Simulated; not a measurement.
# An interface of CoSi2 on Si, part 2 of 2

This session takes Si and sets out to strain CoSi2 to the base's plane, then build the interface, and read its line-up and energy.

DFT PBE, scalar-relativistic, plane waves, PAW. Earlier steps stand in the parts before.

### 6 The interface relaxed

Input file input.yaml:

```yaml
crystal:
  lattice:
    - [3.8677060746, 0.0, 0.0]
    - [0.0, 3.8677060746, 0.0]
    - [0.0, 0.0, 16.0175878124]
  atoms:
    - { symbol: Si, position: [0.0, 0.5, 0.0312156865] }
    - { symbol: Si, position: [0.0, 0.0, 0.1165868805] }
    - { symbol: Si, position: [-0.5, 0.0, 0.2019580745] }
    - { symbol: Si, position: [-0.5, -0.5, 0.2873292685] }
    - { symbol: Si, position: [-1.0, -0.5, 0.3727004625] }
    - { symbol: Si, position: [-1.0, -1.0, 0.4580716565] }
    - { symbol: Si, position: [-0.5, -0.5, 0.6004151871] }
    - { symbol: Si, position: [-1.0002918221, 0.0002918221, 0.6004151871] }
    - { symbol: Co, position: [-1.5002675596, -0.9999757375, 0.6820802281] }
    - { symbol: Si, position: [-1.0002432971, -1.0002432971, 0.7637452691] }
    - { symbol: Si, position: [-1.5005351193, -0.499951475, 0.7637452691] }
    - { symbol: Co, position: [-2.0005108568, -1.5002190347, 0.8454103102] }
    - { symbol: Si, position: [-1.5004865943, -1.5004865943, 0.9270753512] }
    - { symbol: Si, position: [-2.0007784164, -1.0001947722, 0.9270753512] }
    - { symbol: Co, position: [-2.5007541539, -2.0004623318, 1.0087403922] }
basis:
  ecutwfc: 420
kpoints:
  mp_grid: { grid: [9, 9, 2] }
hamiltonian:
  xc: pbe
scf:
  occupations: { method: gaussian, width: 0.1 }
output:
  forces: true
  stress: true
  eigenvalues: true
  populations: true
  write_density: true
  write_potential: true
  elf: true
  volumetric_format: npy
relax:
  adjacent_minimum: "off"
  f_tol: 0.02
  max_steps: 70
  cell: { fix: [a, b, gamma, alpha, beta], stress_tol: 0.15 }
```

The run is started by

```
> dft run input.yaml --threads 4 --pin off --max-ram 10240MiB --backend cpu --events-out ev --progress --plain --runs-dir out
```

Log:

```text
Warning: RAYON_NUM_THREADS=4 ignored (pool sized by the plan → 4); use --threads N
Engine: dft, x86_64-unknown-linux-gnu
Pseudopotentials: kind: paw
Pseudopotential: Si, paw, valence charge 4, recommended cutoff 420 eV (normal), Si.paw
Pseudopotential: Co, paw, valence charge 17, recommended cutoff 420 eV (normal), Co.paw
Functional definition: PBE
  parameter kappa = 0.804
  parameter beta = 0.06672455060314922
  exchange = pbe_x(kappa = kappa, mu = beta*pi^2/3)
  correlation = pbe_c(beta = beta)
Crystal: 15 atoms, lattice volume = 239.610 Å³
Basis set: ecut = 420 eV, 4733 PW (Γ), exchange–correlation on 54×54×216 points (8 copies of the dense FFT grid, shifted against one another)
Bands: 65, of which v1, the nominal top of the filled ones, is band 50 counted from 1 (49 counted from 0)
Symmetry: 1 space group operations
Space group: P1 (ITA 1), of the structure as read, at distance tolerance 6.2e-5 Å
k-points: 82 of 162 (time reversal used)
Non-local potential: Si, projectors of the file, l = 0: 2, l = 1: 2, l = 2: 2
Non-local potential: Co, projectors of the file, l = 0: 3, l = 1: 2, l = 2: 3, l = 3: 1
PAW form: soft (Blöchl's): semilocal exchange-correlation on the pseudo side does not see the compensation charge
PAW one-centre angular grid: Si, 110 points (default); XC on 64 Gauss nodes
PAW one-centre angular grid: Co, 590 points (default); XC on 64 Gauss nodes
Initial density: superposition of atomic densities (neutral atoms: chi_scale 0, normalization atom), corrected by the library's trained network
Initial wavefunctions: pseudopotential atomic-orbital guess
Functional: x = pbe(κ = 0.804, μ = 0.2195149727645171), c = pbe(β = 0.06672455060314922)
SCF iter   1: F=—  HF=-23007.981244 eV  |F-HF|=—  |Δ(HF+E_count)|=         —  Δρ=1.01e-2  dr2=1.75e0  ethr=1.77e-3  ⟨swp⟩=8.0  Hψ=24601  notcnv=0  defer=29
preconditioner: auto → Kerker (q_TF=auto, 2.355 Å⁻¹)  [metal: Δε(μ)=0.026 eV  Ē_g=6.928 eV  σ=0.100 eV  W_gap=0.14  n_scr=60 (ndim 8)  ℏωp=20.8 eV  f_vac=0.000  D(μ)=5.06/eV (n_scr^D=28)]
SCF iter   2: F=—  HF=-23007.946167 eV  |F-HF|=—  |Δ(HF+E_count)|=   3.51e-2  Δρ=6.71e-3  dr2=7.99e-1  ethr=1.77e-3  ⟨swp⟩=1.0  Hψ=6150  notcnv=0  defer=30
SCF iter   3: F=—  HF=-23007.918945 eV  |F-HF|=—  |Δ(HF+E_count)|=   2.72e-2  Δρ=4.05e-3  dr2=3.77e-2  ethr=8.07e-4  ⟨swp⟩=1.8  Hψ=4879  notcnv=0  defer=44
SCF iter   4: F=—  HF=-23007.916969 eV  |F-HF|=—  |Δ(HF+E_count)|=   1.98e-3  Δρ=7.68e-4  dr2=9.39e-3  ethr=3.81e-5  ⟨swp⟩=2.0  Hψ=5659  notcnv=0  defer=50
SCF iter   5: F=—  HF=-23007.916379 eV  |F-HF|=—  |Δ(HF+E_count)|=   5.90e-4  Δρ=2.67e-4  dr2=1.39e-3  ethr=9.48e-6  ⟨swp⟩=1.1  Hψ=4726  notcnv=0  defer=50
SCF iter   6: F=—  HF=-23007.916342 eV  |F-HF|=—  |Δ(HF+E_count)|=   3.65e-5  Δρ=3.39e-4  dr2=5.43e-4  ethr=1.41e-6  ⟨swp⟩=1.5  Hψ=4926  notcnv=0  defer=50
SCF iter   7: F=—  HF=-23007.916323 eV  |F-HF|=—  |Δ(HF+E_count)|=   1.97e-5  Δρ=1.65e-4  dr2=6.79e-5  ethr=5.48e-7  ⟨swp⟩=1.8  Hψ=5421  notcnv=0  defer=50
SCF iter   8: F=—  HF=-23007.916122 eV  |F-HF|=—  |Δ(HF+E_count)|=   2.01e-4  Δρ=4.44e-5  dr2=1.87e-5  ethr=6.85e-8  ⟨swp⟩=2.3  Hψ=6407  notcnv=0  defer=391
SCF iter   9: F=—  HF=-23007.916122 eV  |F-HF|=—  |Δ(HF+E_count)|=   1.32e-7  Δρ=1.08e-5  dr2=2.10e-6  ethr=1.89e-8  ⟨swp⟩=1.0  Hψ=4718  notcnv=0  defer=391
SCF iter  10: F=—  HF=-23007.916122 eV  |F-HF|=—  |Δ(HF+E_count)|=   6.43e-8  Δρ=6.77e-6  dr2=3.28e-7  ethr=2.12e-9  ⟨swp⟩=1.5  Hψ=4862  notcnv=0  defer=391
SCF iter  11: F=-23007.916122 eV  HF=-23007.916122 eV  |F-HF|=3.32e-8  |Δ(HF+E_count)|=   1.60e-9  Δρ=2.73e-6  dr2=4.50e-8  ethr=1.01e-10  ⟨swp⟩=16.8  Hψ=38704  notcnv=0
SCF 1 converged in 11 iterations: F = -23007.916122 eV  dr2 = 4.50e-8
relax step   1: F+E_penalty+E_count = -23007.91612190 eV  Δ(F+E_penalty+E_count) = +0.000e0 eV  max|allowed force component| = 1.479e0 eV/Å  Δτ_max = 0.0000 Å  P = -1.072 GPa  Ω = 239.610 Å³  fix = [a, b, alpha, beta, gamma]  reactions: a -4.470, b -1.440 GPa; alpha -0.003, beta -0.002, gamma -0.000 GPa/rad  (11 SCF iters, dr2 threshold 1.00e-7 eV, accepted)
Crystal: 15 atoms, lattice volume = 241.004 Å³
Basis set: ecut = 420 eV, 4773 PW (Γ), exchange–correlation on 54×54×216 points (8 copies of the dense FFT grid, shifted against one another)
Initial density: handed on by an earlier stage of this run
Initial wavefunctions: those handed on with the density
iter 1 solved again at ethr=2.88e-4 eV; its pass at ethr=3.10e-3 eV (dr2=2.86e-1 eV) is discarded
SCF iter   1: F=—  HF=-23008.101417 eV  |F-HF|=—  |Δ(HF+E_count)|=         —  Δρ=6.02e-3  dr2=2.86e-1  ethr=2.88e-4  ⟨swp⟩=1.5  Hψ=25394  notcnv=0
preconditioner: auto → Kerker (q_TF=auto, 2.352 Å⁻¹)  [metal: Δε(μ)=0.007 eV  Ē_g=6.899 eV  σ=0.100 eV  W_gap=0.04  n_scr=60 (ndim 8)  ℏωp=20.7 eV  f_vac=0.000  D(μ)=4.77/eV (n_scr^D=28)]
SCF iter   2: F=—  HF=-23008.092902 eV  |F-HF|=—  |Δ(HF+E_count)|=   8.51e-3  Δρ=3.24e-3  dr2=1.12e-1  ethr=2.88e-4  ⟨swp⟩=1.0  Hψ=5330  notcnv=0
SCF iter   3: F=—  HF=-23008.087170 eV  |F-HF|=—  |Δ(HF+E_count)|=   5.73e-3  Δρ=5.80e-4  dr2=4.24e-3  ethr=1.13e-4  ⟨swp⟩=1.0  Hψ=5330  notcnv=0
SCF iter   4: F=—  HF=-23008.087072 eV  |F-HF|=—  |Δ(HF+E_count)|=   9.87e-5  Δρ=3.25e-4  dr2=1.09e-3  ethr=4.28e-6  ⟨swp⟩=1.0  Hψ=5332  notcnv=0
SCF iter   5: F=—  HF=-23008.086804 eV  |F-HF|=—  |Δ(HF+E_count)|=   2.68e-4  Δρ=1.55e-4  dr2=1.69e-4  ethr=1.10e-6  ⟨swp⟩=1.0  Hψ=5332  notcnv=0
SCF iter   6: F=—  HF=-23008.086797 eV  |F-HF|=—  |Δ(HF+E_count)|=   6.15e-6  Δρ=9.08e-5  dr2=7.37e-5  ethr=1.70e-7  ⟨swp⟩=1.5  Hψ=5599  notcnv=0
SCF iter   7: F=—  HF=-23008.086794 eV  |F-HF|=—  |Δ(HF+E_count)|=   3.59e-6  Δρ=5.61e-5  dr2=7.94e-6  ethr=7.45e-8  ⟨swp⟩=1.1  Hψ=5339  notcnv=0
SCF iter   8: F=—  HF=-23008.086793 eV  |F-HF|=—  |Δ(HF+E_count)|=   5.85e-7  Δρ=1.84e-5  dr2=2.04e-6  ethr=1.52e-9  ⟨swp⟩=14.1  Hψ=43559  notcnv=0
SCF iter   9: F=-23008.086793 eV  HF=-23008.086793 eV  |F-HF|=2.15e-7  |Δ(HF+E_count)|=   1.56e-9  Δρ=8.37e-6  dr2=2.19e-7  ethr=1.52e-9  ⟨swp⟩=9.7  Hψ=35462  notcnv=0
SCF 2 converged in 9 iterations: F = -23008.086793 eV  dr2 = 2.19e-7
relax step   2: F+E_penalty+E_count = -23008.08679301 eV  Δ(F+E_penalty+E_count) = -1.707e-1 eV  max|allowed force component| = 8.319e-1 eV/Å  Δτ_max = 0.0613 Å  P = -1.958 GPa  Ω = 241.004 Å³  energy of the carried Pulay correction = -3.768e-4 eV  fix = [a, b, alpha, beta, gamma]  reactions: a -6.000, b -2.261 GPa; alpha -0.006, beta -0.005, gamma -0.000 GPa/rad  (9 SCF iters, dr2 threshold 1.50e-6 eV, accepted)
Crystal: 15 atoms, lattice volume = 248.096 Å³
Basis set: ecut = 420 eV, 4919 PW (Γ), exchange–correlation on 54×54×216 points (8 copies of the dense FFT grid, shifted against one another)
iter 1 solved again at ethr=2.69e-3 eV; its pass at ethr=3.10e-3 eV (dr2=2.66e0 eV) is discarded
SCF iter   1: F=—  HF=-23008.543297 eV  |F-HF|=—  |Δ(HF+E_count)|=         —  Δρ=2.08e-2  dr2=2.65e0  ethr=2.69e-3  ⟨swp⟩=1.4  Hψ=27676  notcnv=0
preconditioner: auto → Kerker (q_TF=auto, 2.341 Å⁻¹)  [metal: Δε(μ)=0.003 eV  Ē_g=6.757 eV  σ=0.100 eV  W_gap=0.02  n_scr=60 (ndim 8)  ℏωp=20.4 eV  f_vac=0.000  D(μ)=6.02/eV (n_scr^D=38)]
SCF iter   2: F=—  HF=-23008.440455 eV  |F-HF|=—  |Δ(HF+E_count)|=   1.03e-1  Δρ=1.10e-2  dr2=9.73e-1  ethr=2.68e-3  ⟨swp⟩=1.0  Hψ=5330  notcnv=0
SCF iter   3: F=—  HF=-23008.375021 eV  |F-HF|=—  |Δ(HF+E_count)|=   6.54e-2  Δρ=2.14e-3  dr2=6.10e-2  ethr=9.83e-4  ⟨swp⟩=2.1  Hψ=6701  notcnv=0  defer=4
SCF iter   4: F=—  HF=-23008.374226 eV  |F-HF|=—  |Δ(HF+E_count)|=   7.96e-4  Δρ=8.60e-4  dr2=1.53e-2  ethr=6.16e-5  ⟨swp⟩=1.0  Hψ=5411  notcnv=0  defer=4
SCF iter   5: F=—  HF=-23008.373657 eV  |F-HF|=—  |Δ(HF+E_count)|=   5.69e-4  Δρ=5.44e-4  dr2=3.43e-3  ethr=1.54e-5  ⟨swp⟩=1.0  Hψ=5276  notcnv=0  defer=4
SCF iter   6: F=—  HF=-23008.373522 eV  |F-HF|=—  |Δ(HF+E_count)|=   1.34e-4  Δρ=3.08e-4  dr2=5.36e-4  ethr=3.46e-6  ⟨swp⟩=1.0  Hψ=5259  notcnv=0  defer=4
SCF iter   7: F=—  HF=-23008.373224 eV  |F-HF|=—  |Δ(HF+E_count)|=   2.98e-4  Δρ=1.91e-4  dr2=1.53e-4  ethr=5.41e-7  ⟨swp⟩=2.1  Hψ=6139  notcnv=0  defer=5
SCF iter   8: F=—  HF=-23008.373221 eV  |F-HF|=—  |Δ(HF+E_count)|=   2.43e-6  Δρ=4.75e-5  dr2=1.02e-5  ethr=1.54e-7  ⟨swp⟩=1.0  Hψ=5208  notcnv=0  defer=5
SCF iter   9: F=—  HF=-23008.373222 eV  |F-HF|=—  |Δ(HF+E_count)|=   3.67e-7  Δρ=2.63e-5  dr2=1.75e-6  ethr=1.03e-8  ⟨swp⟩=2.4  Hψ=7944  notcnv=0  defer=5
SCF iter  10: F=-23008.373222 eV  HF=-23008.373222 eV  |F-HF|=3.56e-8  |Δ(HF+E_count)|=   8.61e-8  Δρ=6.95e-6  dr2=1.09e-7  ethr=1.52e-9  ⟨swp⟩=14.2  Hψ=41340  notcnv=0
SCF 3 converged in 10 iterations: F = -23008.373222 eV  dr2 = 1.09e-7
relax step   3: F+E_penalty+E_count = -23008.37322172 eV  Δ(F+E_penalty+E_count) = -2.864e-1 eV  max|allowed force component| = 4.013e-1 eV/Å  Δτ_max = 0.2000 Å  P = -4.684 GPa  Ω = 248.096 Å³  energy of the carried Pulay correction = -2.259e-3 eV  fix = [a, b, alpha, beta, gamma]  reactions: a -8.361, b -5.845 GPa; alpha -0.679, beta -0.363, gamma -0.073 GPa/rad  (10 SCF iters, dr2 threshold 1.50e-6 eV, accepted)
[... 14 lines left out ...]
relax step   4: F+E_penalty+E_count = -23008.60260569 eV  Δ(F+E_penalty+E_count) = -2.294e-1 eV  max|allowed force component| = 7.856e-1 eV/Å  Δτ_max = 0.2000 Å  P = -5.119 GPa  Ω = 251.236 Å³  energy of the carried Pulay correction = -3.075e-3 eV  fix = [a, b, alpha, beta, gamma]  reactions: a -8.390, b -5.751 GPa; alpha -1.748, beta -0.411, gamma -0.170 GPa/rad  (9 SCF iters, dr2 threshold 1.50e-6 eV, accepted)
[... 14 lines left out ...]
relax step   5: F+E_penalty+E_count = -23008.83939034 eV  Δ(F+E_penalty+E_count) = -2.368e-1 eV  max|allowed force component| = 7.231e-1 eV/Å  Δτ_max = 0.1931 Å  P = -4.621 GPa  Ω = 252.859 Å³  energy of the carried Pulay correction = -3.493e-3 eV  fix = [a, b, alpha, beta, gamma]  reactions: a -7.521, b -5.027 GPa; alpha -2.618, beta -0.322, gamma -0.195 GPa/rad  (9 SCF iters, dr2 threshold 1.50e-6 eV, accepted)
[... 13 lines left out ...]
relax step   6: F+E_penalty+E_count = -23009.03505954 eV  Δ(F+E_penalty+E_count) = -1.957e-1 eV  max|allowed force component| = 2.771e-1 eV/Å  Δτ_max = 0.1990 Å  P = -2.977 GPa  Ω = 250.768 Å³  energy of the carried Pulay correction = -2.954e-3 eV  fix = [a, b, alpha, beta, gamma]  reactions: a -5.640, b -3.639 GPa; alpha -3.212, beta -0.053, gamma -0.125 GPa/rad  (9 SCF iters, dr2 threshold 1.50e-6 eV, accepted)
[... 14 lines left out ...]
relax step   7: F+E_penalty+E_count = -23009.15086106 eV  Δ(F+E_penalty+E_count) = -1.158e-1 eV  max|allowed force component| = 3.744e-1 eV/Å  Δτ_max = 0.2000 Å  P = -2.867 GPa  Ω = 250.415 Å³  energy of the carried Pulay correction = -2.863e-3 eV  fix = [a, b, alpha, beta, gamma]  reactions: a -4.873, b -3.626 GPa; alpha -2.222, beta +0.109, gamma -0.014 GPa/rad  (9 SCF iters, dr2 threshold 1.50e-6 eV, accepted)
[... 14 lines left out ...]
relax step   8: F+E_penalty+E_count = -23009.30879472 eV  Δ(F+E_penalty+E_count) = -1.579e-1 eV  max|allowed force component| = 7.382e-1 eV/Å  Δτ_max = 0.1949 Å  P = -2.764 GPa  Ω = 248.940 Å³  energy of the carried Pulay correction = -2.479e-3 eV  fix = [a, b, alpha, beta, gamma]  reactions: a -4.111, b -3.722 GPa; alpha -1.058, beta +0.286, gamma +0.083 GPa/rad  (9 SCF iters, dr2 threshold 1.50e-6 eV, accepted)
Crystal: 15 atoms, lattice volume = 247.631 Å³
Basis set: ecut = 420 eV, 4847 PW (Γ), exchange–correlation on 54×54×216 points (8 copies of the dense FFT grid, shifted against one another)
iter 1 solved again at ethr=3.02e-4 eV; its pass at ethr=3.10e-3 eV (dr2=2.99e-1 eV) is discarded
SCF iter   1: F=—  HF=-23009.549745 eV  |F-HF|=—  |Δ(HF+E_count)|=         —  Δρ=1.08e-2  dr2=2.50e-1  ethr=3.02e-4  ⟨swp⟩=2.0  Hψ=26457  notcnv=0
preconditioner: auto → Kerker (q_TF=auto, 2.342 Å⁻¹)  [metal: Δε(μ)=0.021 eV  Ē_g=6.894 eV  σ=0.100 eV  W_gap=0.12  n_scr=60 (ndim 8)  ℏωp=20.4 eV  f_vac=0.000  D(μ)=5.18/eV (n_scr^D=30)]
SCF iter   2: F=—  HF=-23009.529309 eV  |F-HF|=—  |Δ(HF+E_count)|=   2.04e-2  Δρ=6.32e-3  dr2=9.77e-2  ethr=2.52e-4  ⟨swp⟩=1.0  Hψ=5330  notcnv=0
SCF iter   3: F=—  HF=-23009.516369 eV  |F-HF|=—  |Δ(HF+E_count)|=   1.29e-2  Δρ=7.04e-4  dr2=3.11e-3  ethr=9.87e-5  ⟨swp⟩=2.2  Hψ=8363  notcnv=0
SCF iter   4: F=—  HF=-23009.516377 eV  |F-HF|=—  |Δ(HF+E_count)|=   8.05e-6  Δρ=3.37e-4  dr2=1.18e-3  ethr=3.14e-6  ⟨swp⟩=1.0  Hψ=5354  notcnv=0
SCF iter   5: F=—  HF=-23009.516299 eV  |F-HF|=—  |Δ(HF+E_count)|=   7.83e-5  Δρ=1.54e-4  dr2=2.41e-4  ethr=1.19e-6  ⟨swp⟩=1.0  Hψ=5330  notcnv=0
SCF iter   6: F=—  HF=-23009.516291 eV  |F-HF|=—  |Δ(HF+E_count)|=   7.64e-6  Δρ=8.75e-5  dr2=5.86e-5  ethr=2.44e-7  ⟨swp⟩=1.3  Hψ=5433  notcnv=0
SCF iter   7: F=—  HF=-23009.516289 eV  |F-HF|=—  |Δ(HF+E_count)|=   2.43e-6  Δρ=5.53e-5  dr2=9.16e-6  ethr=5.92e-8  ⟨swp⟩=1.9  Hψ=5688  notcnv=0
SCF iter   8: F=—  HF=-23009.516289 eV  |F-HF|=—  |Δ(HF+E_count)|=   2.66e-7  Δρ=2.12e-5  dr2=2.53e-6  ethr=9.25e-9  ⟨swp⟩=2.0  Hψ=6854  notcnv=0
SCF iter   9: F=-23009.516288 eV  HF=-23009.516289 eV  |F-HF|=4.25e-7  |Δ(HF+E_count)|=   2.59e-8  Δρ=1.01e-5  dr2=4.45e-7  ethr=1.52e-9  ⟨swp⟩=13.1  Hψ=40431  notcnv=0
SCF 9 converged in 9 iterations: F = -23009.516288 eV  dr2 = 4.45e-7
relax step   9: F+E_penalty+E_count = -23009.51628812 eV  Δ(F+E_penalty+E_count) = -2.075e-1 eV  max|allowed force component| = 9.253e-1 eV/Å  Δτ_max = 0.1948 Å  P = -2.730 GPa  Ω = 247.631 Å³  energy of the carried Pulay correction = -2.137e-3 eV  fix = [a, b, alpha, beta, gamma]  reactions: a -3.630, b -3.614 GPa; alpha +0.030, beta +0.458, gamma +0.116 GPa/rad  (9 SCF iters, dr2 threshold 1.50e-6 eV, accepted)
Crystal: 15 atoms, lattice volume = 246.067 Å³
Basis set: ecut = 420 eV, 4831 PW (Γ), exchange–correlation on 54×54×216 points (8 copies of the dense FFT grid, shifted against one another)
iter 1 solved again at ethr=2.23e-4 eV; its pass at ethr=3.10e-3 eV (dr2=2.20e-1 eV) is discarded
SCF iter   1: F=—  HF=-23009.790306 eV  |F-HF|=—  |Δ(HF+E_count)|=         —  Δρ=1.12e-2  dr2=2.34e-1  ethr=2.23e-4  ⟨swp⟩=1.7  Hψ=27218  notcnv=0
preconditioner: auto → Kerker (q_TF=auto, 2.344 Å⁻¹)  [metal: Δε(μ)=0.001 eV  Ē_g=6.922 eV  σ=0.100 eV  W_gap=0.01  n_scr=60 (ndim 8)  ℏωp=20.5 eV  f_vac=0.000  D(μ)=5.29/eV (n_scr^D=30)]
SCF iter   2: F=—  HF=-23009.766498 eV  |F-HF|=—  |Δ(HF+E_count)|=   2.38e-2  Δρ=6.57e-3  dr2=9.03e-2  ethr=2.23e-4  ⟨swp⟩=1.0  Hψ=5330  notcnv=0
SCF iter   3: F=—  HF=-23009.751653 eV  |F-HF|=—  |Δ(HF+E_count)|=   1.48e-2  Δρ=7.75e-4  dr2=1.53e-3  ethr=9.12e-5  ⟨swp⟩=2.5  Hψ=8397  notcnv=0
SCF iter   4: F=—  HF=-23009.751686 eV  |F-HF|=—  |Δ(HF+E_count)|=   3.28e-5  Δρ=3.38e-4  dr2=5.51e-4  ethr=1.55e-6  ⟨swp⟩=2.5  Hψ=8513  notcnv=0
SCF iter   5: F=—  HF=-23009.751551 eV  |F-HF|=—  |Δ(HF+E_count)|=   1.35e-4  Δρ=1.06e-4  dr2=1.19e-4  ethr=5.57e-7  ⟨swp⟩=1.0  Hψ=5330  notcnv=0
SCF iter   6: F=—  HF=-23009.751556 eV  |F-HF|=—  |Δ(HF+E_count)|=   4.45e-6  Δρ=5.75e-5  dr2=4.01e-5  ethr=1.21e-7  ⟨swp⟩=1.0  Hψ=5427  notcnv=0
SCF iter   7: F=—  HF=-23009.751554 eV  |F-HF|=—  |Δ(HF+E_count)|=   1.14e-6  Δρ=3.35e-5  dr2=8.44e-6  ethr=4.05e-8  ⟨swp⟩=1.0  Hψ=5330  notcnv=0
SCF iter   8: F=—  HF=-23009.751554 eV  |F-HF|=—  |Δ(HF+E_count)|=   3.38e-7  Δρ=2.08e-5  dr2=2.11e-6  ethr=8.52e-9  ⟨swp⟩=1.2  Hψ=5370  notcnv=0
```

Wall time 18 min (4 threads of Intel Xeon at 2.50GHz (Skylake/Cascade Lake), shared host).

The run hit its time limit, so its numbers aren't used.

### 7 Summary of results

What follows sums up all 2 parts.

| quantity | value |
| --- | --- |
| strain of the film in the plane (xx, yy) | +2.1 %, +2.1 % |
| strain energy of the film | 8 meV/atom |

In words: A spin-polarised run here lost its starting moments, which speaks against magnetism, though one start doesn't rule it out.
